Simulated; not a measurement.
# Sn3Ge: the cost of one run

Computed with an electronic-structure code (DFT LDA, scalar-relativistic, plane waves, PAW, unless a step's input says otherwise).

3 further runs of the same task are left out: 3 set aside as unsound or not needed. Runs told in other sessions of the task aren't counted.

### 1 The starting structure

The structure is tetragonal, space group I4/mmm (No. 139). The conventional cell has a = 4.490 Å, b = 4.490 Å, c = 9.496 Å, α = 90.00°, β = 90.00°, γ = 90.00°. Sn (site symmetry -4m2) is surrounded by 8 Sn at 3.17 to 3.27 Å and 4 Ge at 3.27 Å. Sn (site symmetry 4/mmm) is surrounded by 4 Ge at 3.17 Å and 8 Sn at 3.27 Å. Ge (site symmetry 4/mmm) is surrounded by 12 Sn at 3.17 to 3.27 Å.

Structure file:

```cif
data_structure
_symmetry_space_group_name_H-M 'P 1'
_symmetry_Int_Tables_number 1
_cell_length_a 5.7114
_cell_length_b 5.7114
_cell_length_c 5.7114
_cell_angle_alpha 133.713
_cell_angle_beta 133.713
_cell_angle_gamma 67.537
_cell_volume 95.70
loop_
_atom_site_label
_atom_site_type_symbol
_atom_site_fract_x
_atom_site_fract_y
_atom_site_fract_z
_atom_site_occupancy
Sn1 Sn 0.75000 0.25000 0.50000 1
Sn2 Sn 0.25000 0.75000 0.50000 1
Sn3 Sn 0.50000 0.50000 0.00000 1
Ge1 Ge 0.00000 0.00000 0.00000 1
```

It goes back to an entry of the Materials Project, which need not be the stable form.

This cell was relaxed beforehand with the same method: volume 23.92 Å³/atom, gap on the mesh none (metal).

### 2 Plan of the line

The energy is mapped over the lattice constants a and c of the conventional cell.

The axes are (1) lattice constant a (and b): 5 values from 4.175 to 4.804 Å; (2) lattice constant c: 5 values from 9.021 to 9.970 Å.

Nothing else is relaxed (symmetry fixes all fractional coordinates). Energies count from the relaxed crystal. Points are written as (first, second).

### 3 Grid point (4.175 Å, 9.258 Å)

Input file input.yaml:

```yaml
crystal:
  lattice:
    - [-2.08765, 2.08765, 4.6291]
    - [2.08765, -2.08765, 4.6291]
    - [2.08765, 2.08765, -4.6291]
  atoms:
    - { symbol: Sn, position: [0.75, 0.25, 0.5] }
    - { symbol: Sn, position: [0.25, 0.75, 0.5] }
    - { symbol: Sn, position: [0.5, 0.5, 0.0] }
    - { symbol: Ge, position: [0.0, 0.0, 0.0] }
basis:
  ecutwfc: 420
kpoints:
  mp_grid: { grid: [12, 12, 12] }
hamiltonian:
  xc: lda
  pseudopotentials: { kind: paw, paw: { folder: soft_1 } }
scf:
  occupations: { method: gaussian, width: 0.15 }
output:
  forces: true
  stress: true
  eigenvalues: true
  write_density: true
  write_potential: true
  elf: true
  volumetric_format: npy
```

Command:

```
$ dft run input.yaml --threads 2 --pin off --max-ram 4096MiB --backend cpu --events-out ev --progress --plain --runs-dir out
```

**Question.** How long does this run take on 2 threads of Arm Neoverse N1, shared host, and how much memory does it need?

About 33 s, with a peak of 0.56 GiB.
